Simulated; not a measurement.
# SnO₂: two normal modes frozen in, part 3 of 3

Aim: map the energy of SnO2 (R-3m, No. 166; 6 atoms in the cell) over two coordinates, and find its wells, ridges and stiffness.

DFT LDA+D3(BJ), scalar-relativistic, plane waves, PAW. Earlier steps stand in the parts before.

## 16. All atoms set free at the map's lowest point

input.yaml

```yaml
crystal:
  lattice:
    - [-1.6079433576, 2.7850395911, 0.0]
    - [1.6079433576, 0.9283465304, 3.8384761035]
    - [3.2158867152, 1.8566930607, -3.8384761035]
  atoms:
    - { symbol: Sn, position: [0.0, 0.9533635116, 0.5206858492] }
    - { symbol: Sn, position: [0.5, 0.5466364884, -0.0206858492] }
    - { symbol: O, position: [0.0, 0.4881574147, 0.7106421284] }
    - { symbol: O, position: [0.5, 1.0049058549, 0.2928262368] }
    - { symbol: O, position: [0.0, 0.4950941451, 0.2071737632] }
    - { symbol: O, position: [0.5, 0.0118425853, 0.7893578716] }
basis:
  ecutwfc: 520.0
kpoints:
  mp_grid: { grid: [8, 8, 6] }
hamiltonian:
  xc: lda
  pseudopotentials: { kind: paw, paw: { folder: soft_1 } }
  dispersion: d3bj
scf:
  occupations: { method: gaussian, width: 0.05 }
output:
  forces: true
  stress: true
  eigenvalues: true
  write_density: true
  write_potential: true
  elf: true
  volumetric_format: npy
relax:
  adjacent_minimum: "off"
  f_tol: 0.01
  max_steps: 50
```

The run is started by

```console
> dft run input.yaml --threads 2 --pin off --max-ram 4096MiB --backend cpu --events-out ev --progress --plain --runs-dir out
```

Log:

```text
Warning: <dir> the record states the generating functional pbe (its physics header spells it `PBE`), which answers neither for hamiltonian.xc's functional nor for the lda family's — results may be inconsistent (PPs are generated against a specific XC)
Warning: <dir> the record states the generating functional pbe (its physics header spells it `PBE`), which answers neither for hamiltonian.xc's functional nor for the lda family's — results may be inconsistent (PPs are generated against a specific XC)
Warning: the engine holds no damping parameters fitted to this dispersion correction and functional, so the run takes those fitted to pbe (hamiltonian.dispersion, under Limitations)
Warning: output.stress: scf.convergence.dr2_threshold = 1e-7 eV (the SCF's general default) is looser than the 6e-10 eV advised for a printed stress (1e-10 eV for each atom of the cell: 6). What an SCF threshold leaves in a stress goes as its square root, and in the free energy as the threshold itself, and one threshold admits the most on a small cell: of the crystals measured, under no hybrid functional and no lock of the moments, on runs that ended without the residual-converged pass, on stresses that held no estimate of that error, the worst erred by over 100 MPa in a component at 1e-7 eV an atom and by under 5 at 1e-10. Every solve of this run answers to scf.convergence.dr2_threshold, and the tensor of one is reported: a single SCF on the reported geometry and on this run's grids (its basis.xc_grid and basis.ecutrho_ratio typed), with scf.convergence.dr2_threshold at 6e-10 eV or tighter, prints it and tightens no other solve. Else set scf.convergence.dr2_threshold to 6e-10 eV or tighter. The threshold is an SCF's pass mark: one that does not reach it within its budget of iterations ends unconverged, or closes short of it on a stop that the run arms, and scf.convergence.dr2_threshold's page says what that costs each kind of run
Warning: RAYON_NUM_THREADS=2 ignored (pool sized by the plan → 2); use --threads N
Engine: dft, aarch64-unknown-linux-gnu
Pseudopotentials: kind: paw
Pseudopotential: Sn, paw, valence charge 14, recommended cutoff 420 eV (normal), <dir>
Pseudopotential: O, paw, valence charge 6, recommended cutoff 420 eV (normal), <dir>
Functional definition: SPW92
  exchange = slater_x
  correlation = pw_c
Crystal: 6 atoms, lattice volume = 68.758 Å³
Basis set: ecut = 520 eV, 1835 PW (Γ)
Bands: 32, of which v1, the nominal top of the filled ones, is band 26 counted from 1 (25 counted from 0)
Symmetry: 4 space group operations
Space group: P21/m (ITA 11), of the structure as read, at distance tolerance 4.1e-5 Å
k-points: 130 of 384
Non-local potential: Sn, projectors of the file, l = 0: 2, l = 1: 2, l = 2: 2, l = 3: 1
Non-local potential: O, projectors of the file, l = 0: 2, l = 1: 2, l = 2: 1
PAW form: soft (Blöchl's): semilocal exchange-correlation on the pseudo side does not see the compensation charge
PAW frozen core: Sn, regenerated for the run's functional, and the local potential with it (the file was generated under x = pbe(κ = 0.804, μ = 0.2195149727645171), c = pbe(β = 0.06672455060314922))
PAW frozen core: O, regenerated for the run's functional, and the local potential with it (the file was generated under x = pbe(κ = 0.804, μ = 0.2195149727645171), c = pbe(β = 0.06672455060314922))
PAW one-centre angular grid: Sn, 590 points (default); XC on 64 Gauss nodes
PAW one-centre angular grid: O, 110 points (default); XC on 64 Gauss nodes
Initial density: superposition of atomic densities (chi_scale 0.1, normalization cell, long waves kept (reshape's long-wave potential 0.04 eV rms))
Initial wavefunctions: pseudopotential atomic-orbital guess
Functional: x = slater, c = lda
SCF iter   1: F=—  HF=-13981.444800 eV  |F-HF|=—  |Δ(HF+E_count)|=         —  Δρ=6.33e-2  dr2=2.17e0  ethr=3.10e-3  ⟨swp⟩=6.7  Hψ=19468  notcnv=0  defer=2
preconditioner: auto → Resta (q_TF=auto, 2.604 Å⁻¹)  ε∞=3.8  [insulator: Δε(μ)=1.579 eV  Ē_g=19.437 eV  σ=0.050 eV  W_gap=1.00  n_scr=26 (ndim 8)  ℏωp=32.3 eV  f_vac=0.001  D(μ)=0.00/eV (n_scr^D=0)  ε∞_Penn≈3.8]
SCF iter   2: F=—  HF=-13980.987515 eV  |F-HF|=—  |Δ(HF+E_count)|=   4.57e-1  Δρ=3.34e-2  dr2=6.37e-1  ethr=3.10e-3  ⟨swp⟩=2.1  Hψ=6021  notcnv=0  defer=217
SCF iter   3: F=—  HF=-13980.796090 eV  |F-HF|=—  |Δ(HF+E_count)|=   1.91e-1  Δρ=4.17e-3  dr2=1.32e-2  ethr=1.22e-3  ⟨swp⟩=2.3  Hψ=6437  notcnv=0  defer=217
SCF iter   4: F=—  HF=-13980.795494 eV  |F-HF|=—  |Δ(HF+E_count)|=   5.96e-4  Δρ=1.20e-3  dr2=8.73e-4  ethr=2.53e-5  ⟨swp⟩=2.5  Hψ=8114  notcnv=0  defer=217
SCF iter   5: F=—  HF=-13980.795673 eV  |F-HF|=—  |Δ(HF+E_count)|=   1.79e-4  Δρ=2.42e-4  dr2=4.83e-5  ethr=1.68e-6  ⟨swp⟩=2.1  Hψ=7212  notcnv=0  defer=217
SCF iter   6: F=—  HF=-13980.795678 eV  |F-HF|=—  |Δ(HF+E_count)|=   5.11e-6  Δρ=7.72e-5  dr2=2.76e-6  ethr=9.29e-8  ⟨swp⟩=2.2  Hψ=6678  notcnv=0  defer=217
SCF iter   7: F=-13980.795678 eV  HF=-13980.795678 eV  |F-HF|=7.53e-8  |Δ(HF+E_count)|=   3.10e-7  Δρ=1.79e-5  dr2=1.77e-7  ethr=4.81e-9  ⟨swp⟩=17.1  Hψ=38644  notcnv=0
SCF 1 converged in 7 iterations: F = -13980.795678 eV  dr2 = 1.77e-7
  Residual-converged pass: ⟨swp⟩=1.0  Hψ=4682  notcnv=0  max |occ|·‖R‖ = 7.1e-9 eV (tolerance 1.0e-8 eV)  dr2=1.77e-7  dr2_onsite=2.21e-8  max |Δocc| = 1.5e-57
relax step   1: F+E_penalty+E_count = -13980.79567827 eV  Δ(F+E_penalty+E_count) = +0.000e0 eV  max|allowed force component| = 2.585e-1 eV/Å  Δτ_max = 0.0000 Å  (7 SCF iters, dr2 threshold 2.50e-6 eV, accepted)
Initial density: handed on by an earlier stage of this run
Initial wavefunctions: those handed on with the density
iter 1 solved again at ethr=6.63e-6 eV; its pass at ethr=3.10e-3 eV (dr2=3.45e-3 eV) is discarded
SCF iter   1: F=—  HF=-13980.805190 eV  |F-HF|=—  |Δ(HF+E_count)|=         —  Δρ=3.05e-3  dr2=3.62e-3  ethr=6.63e-6  ⟨swp⟩=2.0  Hψ=13399  notcnv=0  defer=218
preconditioner: auto → Resta (q_TF=auto, 2.604 Å⁻¹)  ε∞=3.9  [insulator: Δε(μ)=1.205 eV  Ē_g=18.967 eV  σ=0.050 eV  W_gap=1.00  n_scr=26 (ndim 8)  ℏωp=32.3 eV  f_vac=0.035  D(μ)=0.00/eV (n_scr^D=0)  ε∞_Penn≈3.9]
SCF iter   2: F=—  HF=-13980.804168 eV  |F-HF|=—  |Δ(HF+E_count)|=   1.02e-3  Δρ=1.02e-3  dr2=3.74e-4  ethr=6.63e-6  ⟨swp⟩=2.1  Hψ=5801  notcnv=0  defer=218
SCF iter   3: F=—  HF=-13980.804102 eV  |F-HF|=—  |Δ(HF+E_count)|=   6.60e-5  Δρ=4.60e-4  dr2=6.88e-5  ethr=7.19e-7  ⟨swp⟩=2.9  Hψ=7735  notcnv=0  defer=218
SCF iter   4: F=—  HF=-13980.804100 eV  |F-HF|=—  |Δ(HF+E_count)|=   2.45e-6  Δρ=1.38e-4  dr2=1.10e-5  ethr=1.32e-7  ⟨swp⟩=2.0  Hψ=7134  notcnv=0  defer=218
SCF iter   5: F=-13980.804096 eV  HF=-13980.804099 eV  |F-HF|=2.85e-6  |Δ(HF+E_count)|=   6.51e-7  Δρ=8.45e-5  dr2=3.52e-6  ethr=8.03e-9  ⟨swp⟩=17.4  Hψ=42129  notcnv=0
SCF 2 converged in 5 iterations: F = -13980.804096 eV  dr2 = 3.52e-6
relax step   2: F+E_penalty+E_count = -13980.80409620 eV  Δ(F+E_penalty+E_count) = -8.418e-3 eV  max|allowed force component| = 8.834e-2 eV/Å  Δτ_max = 0.0174 Å  (5 SCF iters, dr2 threshold 4.18e-6 eV, accepted)
SCF iter   1: F=—  HF=-13980.805014 eV  |F-HF|=—  |Δ(HF+E_count)|=         —  Δρ=7.10e-4  dr2=2.25e-4  ethr=4.73e-6  ⟨swp⟩=2.0  Hψ=8885  notcnv=0  defer=216
preconditioner: auto → Resta (q_TF=auto, 2.604 Å⁻¹)  ε∞=3.9  [insulator: Δε(μ)=1.172 eV  Ē_g=18.963 eV  σ=0.050 eV  W_gap=1.00  n_scr=26 (ndim 8)  ℏωp=32.3 eV  f_vac=0.035  D(μ)=0.00/eV (n_scr^D=0)  ε∞_Penn≈3.9]
SCF iter   2: F=—  HF=-13980.804963 eV  |F-HF|=—  |Δ(HF+E_count)|=   5.08e-5  Δρ=3.33e-4  dr2=3.99e-5  ethr=4.33e-7  ⟨swp⟩=2.7  Hψ=7769  notcnv=0  defer=216
SCF iter   3: F=—  HF=-13980.804955 eV  |F-HF|=—  |Δ(HF+E_count)|=   8.07e-6  Δρ=1.48e-4  dr2=9.30e-6  ethr=7.66e-8  ⟨swp⟩=3.0  Hψ=7676  notcnv=0  defer=216
SCF iter   4: F=—  HF=-13980.804953 eV  |F-HF|=—  |Δ(HF+E_count)|=   1.76e-6  Δρ=3.19e-5  dr2=7.98e-7  ethr=1.79e-8  ⟨swp⟩=2.7  Hψ=7510  notcnv=0  defer=216
SCF iter   5: F=-13980.804953 eV  HF=-13980.804953 eV  |F-HF|=9.67e-8  |Δ(HF+E_count)|=   1.68e-7  Δρ=1.53e-5  dr2=1.28e-7  ethr=9.38e-10  ⟨swp⟩=15.0  Hψ=35923  notcnv=0
SCF 3 converged in 5 iterations: F = -13980.804953 eV  dr2 = 1.28e-7
relax step   3: F+E_penalty+E_count = -13980.80495299 eV  Δ(F+E_penalty+E_count) = -8.568e-4 eV  max|allowed force component| = 5.527e-2 eV/Å  Δτ_max = 0.0052 Å  (5 SCF iters, dr2 threshold 4.88e-7 eV, accepted)
[... 8 lines left out ...]
relax step   4: F+E_penalty+E_count = -13980.80673258 eV  Δ(F+E_penalty+E_count) = -1.780e-3 eV  max|allowed force component| = 3.296e-2 eV/Å  Δτ_max = 0.0190 Å  (6 SCF iters, dr2 threshold 3.57e-7 eV, accepted)
[... 9 lines left out ...]
relax step   5: F+E_penalty+E_count = -13980.80756832 eV  Δ(F+E_penalty+E_count) = -8.357e-4 eV  max|allowed force component| = 2.698e-2 eV/Å  Δτ_max = 0.0233 Å  (6 SCF iters, dr2 threshold 3.87e-7 eV, accepted)
[... 7 lines left out ...]
relax step   6: F+E_penalty+E_count = -13980.80744636 eV  Δ(F+E_penalty+E_count) = +1.220e-4 eV  max|allowed force component| = 5.132e-2 eV/Å  Δτ_max = 0.0057 Å  (5 SCF iters, dr2 threshold 2.59e-7 eV, rejected (line search))
[... 8 lines left out ...]
relax step   7: F+E_penalty+E_count = -13980.80756838 eV  Δ(F+E_penalty+E_count) = -5.936e-8 eV  max|allowed force component| = 2.698e-2 eV/Å  Δτ_max = 0.0000 Å  (6 SCF iters, accepted)
[... 7 lines left out ...]
relax step   8: F+E_penalty+E_count = -13980.80746189 eV  Δ(F+E_penalty+E_count) = +1.065e-4 eV  max|allowed force component| = 4.961e-2 eV/Å  Δτ_max = 0.0052 Å  (5 SCF iters, dr2 threshold 4.88e-7 eV, rejected (line search))
SCF iter   1: F=—  HF=-13980.807674 eV  |F-HF|=—  |Δ(HF+E_count)|=         —  Δρ=7.92e-4  dr2=1.98e-4  ethr=3.74e-6  ⟨swp⟩=3.0  Hψ=12200  notcnv=0  defer=212
preconditioner: auto → Resta (q_TF=auto, 2.604 Å⁻¹)  ε∞=3.9  [insulator: Δε(μ)=1.121 eV  Ē_g=18.939 eV  σ=0.050 eV  W_gap=1.00  n_scr=26 (ndim 8)  ℏωp=32.3 eV  f_vac=0.034  D(μ)=0.00/eV (n_scr^D=0)  ε∞_Penn≈3.9]
SCF iter   2: F=—  HF=-13980.807613 eV  |F-HF|=—  |Δ(HF+E_count)|=   6.16e-5  Δρ=3.63e-4  dr2=3.80e-5  ethr=3.81e-7  ⟨swp⟩=2.0  Hψ=6091  notcnv=0  defer=212
SCF iter   3: F=—  HF=-13980.807606 eV  |F-HF|=—  |Δ(HF+E_count)|=   7.17e-6  Δρ=7.72e-5  dr2=3.95e-6  ethr=7.30e-8  ⟨swp⟩=2.2  Hψ=5628  notcnv=0  defer=212
SCF iter   4: F=—  HF=-13980.807606 eV  |F-HF|=—  |Δ(HF+E_count)|=   4.00e-7  Δρ=6.73e-5  dr2=2.24e-6  ethr=7.60e-9  ⟨swp⟩=2.1  Hψ=5953  notcnv=0  defer=212
SCF iter   5: F=-13980.807605 eV  HF=-13980.807605 eV  |F-HF|=1.57e-8  |Δ(HF+E_count)|=   5.08e-7  Δρ=7.24e-6  dr2=4.62e-8  ethr=1.92e-10  ⟨swp⟩=13.8  Hψ=33525  notcnv=0
SCF 9 converged in 5 iterations: F = -13980.807605 eV  dr2 = 4.62e-8
relax step   9: F+E_penalty+E_count = -13980.80760547 eV  Δ(F+E_penalty+E_count) = -3.708e-5 eV  max|allowed force component| = 1.218e-4 eV/Å  Δτ_max = 0.0009 Å  (5 SCF iters, accepted)
SCF converged after 5 iterations
Free energy (F): -13980.807605 eV
Harris-Foulkes:  -13980.807605 eV  (|F-HF|=1.57e-8)
Internal energy: -13980.807605 eV  (E = F + TS)
E sigma→0 (E₀):  -13980.807605 eV
Fermi energy:    10.514940 eV
--- Per-component energies (eV) ---
  E_band       = -92.153247
  E_kinetic    = 1016.544830
  E_local      = -3046.140474  (includes V_loc(G=0)·N_el)
  E_nonlocal   = 517.877708
  E_hartree    = 1391.729556
  E_xc         = -531.116850
  E_vxc        = -524.551236  (∫ρ·V_xc dr)
  E_paw        = -9065.713740  (= ΣΔE_a)
  E_vpaw       = -839.342381  (= ΣTr[D̂ρ^β])
  E_aug_tail   = 0.001012  (compensation charges beyond the density's cutoff)
  E_ewald      = -4263.843756
  E_disp       = -1.383358  (pairwise vdW)
  E_core_change = 1.237468  (= ΣΔE_core)
  E_smearing   = -0.000000  (= −TS)
  E_closure    = 0.000000  (closes the sum)
  Σ components = -13980.807605   (vs F -13980.807605, Δ=0.00e0)
--- Forces (eV/Å), atoms counted from 1 ---
  atom   1  Sn    -0.00009657    -0.00005575     0.00006649
  atom   2  Sn     0.00009657     0.00005575    -0.00006649
  atom   3  O     -0.00009455    -0.00005459    -0.00012178
  atom   4  O      0.00000881     0.00000508    -0.00009966
  atom   5  O     -0.00000881    -0.00000508     0.00009966
  atom   6  O      0.00009455     0.00005459     0.00012178
  max |Σ_I F_I| component: 4.07e-20 eV/Å
--- Stress (GPa, compression-positive) ---
       -1.199058       0.165682      -2.559855
        0.165682      -1.390372      -1.477933
       -2.559863      -1.477938      -8.069527
  P = ⅓ Tr σ = -3.5530 GPa (-35.530 kbar)
--- Band table (eV; the first three rows and the last of 130) ---
  k-point 0: bands = ["-10.9472", "-10.4339", "-10.2004", "-10.1933", "-10.1291", "-10.0711", "-10.0525", "-10.0062", "-9.9828", "-9.8862", "-8.9862", "-7.2490", "-5.9078", "-5.2357", "2.3589", "4.0304", "5.7121", "5.8338", "7.8879", "8.2375", "8.3131", "8.4198", "9.0838", "9.1573", "9.1759", "9.8560", "11.0764", "13.8090", "15.8222", "17.2480", "19.0721", "20.1508"]
  k-point 1: bands = ["-10.9181", "-10.4545", "-10.2330", "-10.1812", "-10.1103", "-10.0772", "-10.0555", "-9.9822", "-9.9753", "-9.8970", "-8.9226", "-7.4192", "-5.8626", "-5.2601", "2.6724", "4.1851", "5.8277", "5.8585", "7.5230", "7.8529", "8.0237", "8.5404", "8.7595", "9.1400", "9.1734", "9.8784", "11.7296", "13.8923", "16.0994", "17.0009", "18.7655", "20.3887"]
  k-point 2: bands = ["-10.8341", "-10.5595", "-10.2154", "-10.1517", "-10.1223", "-10.0646", "-10.0477", "-9.9818", "-9.9511", "-9.9202", "-8.7327", "-7.8039", "-5.7669", "-5.3277", "3.5277", "4.5719", "5.6983", "6.1501", "6.5327", "7.3160", "7.6157", "8.2528", "8.6795", "9.1367", "9.1624", "9.9309", "12.7721", "13.9948", "16.5317", "16.7024", "18.2266", "19.6399"]
  k-point 129: bands = ["-10.8565", "-10.8565", "-10.3659", "-10.3659", "-10.0499", "-10.0499", "-10.0056", "-10.0056", "-9.8864", "-9.8864", "-6.8683", "-6.8683", "-5.5859", "-5.5859", "2.3620", "2.3620", "4.6237", "4.6237", "6.4068", "6.4068", "7.4677", "7.4677", "8.9480", "8.9480", "9.5602", "9.5602", "15.4917", "15.4917", "18.1823", "18.1823", "19.3133", "19.3133"]
--- Relaxed structure (9 steps of the walk, 7 accepted, 0 SCFs on fresh bases) ---
  F+E_penalty+E_count = -13980.80760547 eV   max|allowed force component| = 1.218e-4 eV/Å
  atoms:
    - { symbol: Sn, position: [1.3468020206878932e-17, 0.9421673679114567, 0.5228676289880103] }
    - { symbol: Sn, position: [0.4999999999999999, 0.5578326320885432, -0.022867628988010286] }
    - { symbol: O, position: [-1.1983556100353362e-16, 0.48774705305241994, 0.7081443231152122] }
    - { symbol: O, position: [0.5, 1.001909864210067, 0.30025247217712625] }
    - { symbol: O, position: [-2.6485903403833153e-17, 0.4980901357899331, 0.19974752782287397] }
    - { symbol: O, position: [0.4999999999999999, 0.012252946947579946, 0.7918556768847879] }
```

It took 3.2 min on 2 threads of Arm Neoverse N1, shared host; peak memory 0.53 GiB.

Step by step:

| step | E - E(step 1) (eV/cell) | largest force component (eV/Å) |
| --- | --- | --- |
| 1 | 0.0000 | 0.2585 |
| 2 | -0.0084 | 0.0883 |
| 3 | -0.0093 | 0.0553 |
| 4 | -0.0111 | 0.0330 |
| 5 | -0.0119 | 0.0270 |
| 6 | -0.0118 | 0.0513 |
| 7 | -0.0119 | 0.0270 |
| 8 | -0.0118 | 0.0496 |
| 9 | -0.0119 | 0.0001 |

Step 1 is the start. Steps 6, 8 were tried and not accepted.

Density in a lattice plane of the grid's cell (edges 4.26 and 5.34 Å, at 0.000 of the third edge), which holds Sn and O.

Values in e/Å³, 12 rows by 10 columns:
```
 0.03  0.04  0.05  0.09  0.18  0.31  0.34  0.19  0.07  0.04
 0.08  0.08  0.09  0.18  0.63  1.67  1.39  0.44  0.12  0.07
 0.24  0.23  0.21  0.58  3.09  7.08  3.51  0.61  0.16  0.16
 1.99  1.07  0.45  1.14  5.01  7.00  2.10  0.40  0.28  0.93
 8.80  3.14  0.52  0.73  1.57  1.33  0.47  0.30  1.61  7.07
 9.15  2.09  0.29  0.22  0.25  0.20  0.18  0.48  4.16 11.07
 2.47  0.40  0.11  0.07  0.09  0.18  0.32  0.60  2.63  4.84
 0.25  0.11  0.05  0.09  0.36  1.08  1.30  0.75  0.53  0.46
 0.08  0.05  0.07  0.34  2.31  6.41  3.97  0.88  0.25  0.13
 0.04  0.03  0.11  0.74  4.45  7.33  2.85  0.50  0.13  0.06
 0.02  0.03  0.11  0.54  1.69  1.83  0.67  0.20  0.07  0.03
 0.02  0.03  0.07  0.19  0.32  0.31  0.21  0.12  0.05  0.03
```
Columns run along the first of these edges and rows up along the second, over one cell in 10 and 12 even steps from the bottom left corner. Atoms in the plane (fractional): Sn at (0.94, 0.52), O at (0.49, 0.71), O at (0.50, 0.20).

ELF in the same plane.

Ten even steps from ' ' (0.00) to '@' (0.87):
```
              ............::....        
                ..::==++++++==::..      
            ..::++##%%%%%%##**--..      
......    ..--**%%%%%%%%@@%%##==..      
..........--**%%%%**++**%%@@##==........
::::::::::==%%@@##==--##@@@@**--....::::
....::::::++%%@@%%####@@@@%%==::..::....
    ..::::==%%@@@@@@@@@@%%==::::::..    
    ..::::--**%%%%%%%%**--....::..      
    ..::..::--====--::......::::        
  ..::........        ....::::::..      
::::....        ..::--==++==::::........
::....      ..::++##%%%%%%##==--::::::::
..        ..==##@@@@@@@@@@@@##==::......
          --##@@@@%%****%%@@##==::....  
        ::**@@@@@@**--++%%%%##==..      
      ..==##@@@@%%****##@@%%**--..      
      ..==##%%@@@@%%%%%%%%**--..        
        ::++**##%%####**==::....        
        ..::--====--::........          
```
Columns run along the first of these edges and rows up along the second, over one cell in 20 and 20 even steps from the bottom left corner. Atoms in the plane (fractional): Sn at (0.94, 0.52), O at (0.49, 0.71), O at (0.50, 0.20).

Both are smooth fields of the valence electrons: close to the nuclei they are not physical.

Maxima of ELF outside the ion cores: 0.88 in the shell around O, 0.6 Å from O; 0.88 beside O, off the lines to its neighbours, 0.6 Å from O.

## 17. Summary of results

The summary covers parts 1 to 3.

```
                                          quantity                                                                                value
                                      lowest point                                                       (−0.259 Å, 0.000 Å), −0.031 eV
                            highest computed point                                      (−0.431 Å, −0.181 Å), 0.553 eV above the lowest
                                             modes                                                              18 from 44i to 613 cm⁻¹
                                    pressure (GPa)  −7.9 at (−0.431 Å, 0.000 Å) to 1.5 at (0.000 Å, −0.181 Å); −4.0 at the lowest point
                               time for all points                                                     18 min on 2 threads, shared host
step 3, run with n_extra_bands 16 (against step 2)                                                                         0.0 meV/atom
```

**Reading.** 1 mode is unstable at this geometry, the strongest at 44i cm⁻¹. The lowest computed point is at (−0.259 Å, 0.000 Å), −0.031 eV from the relaxed high-symmetry cell; the map holds 2 wells of about this depth. The grid shows no well of another kind. Relaxing all atoms from the lowest point lowers the energy by a further 0.012 eV. The highest computed point, (−0.431 Å, −0.181 Å), lies 0.553 eV above the lowest. On the interpolated surface the easiest way out of the lowest well to a well of the same energy at (0.259 Å, 0.000 Å) passes a barrier of about 0.031 eV. Round the minimum the two coordinates are nearly uncoupled. The reference is no minimum along the unstable mode, and wells on the map were not tested along the other modes.
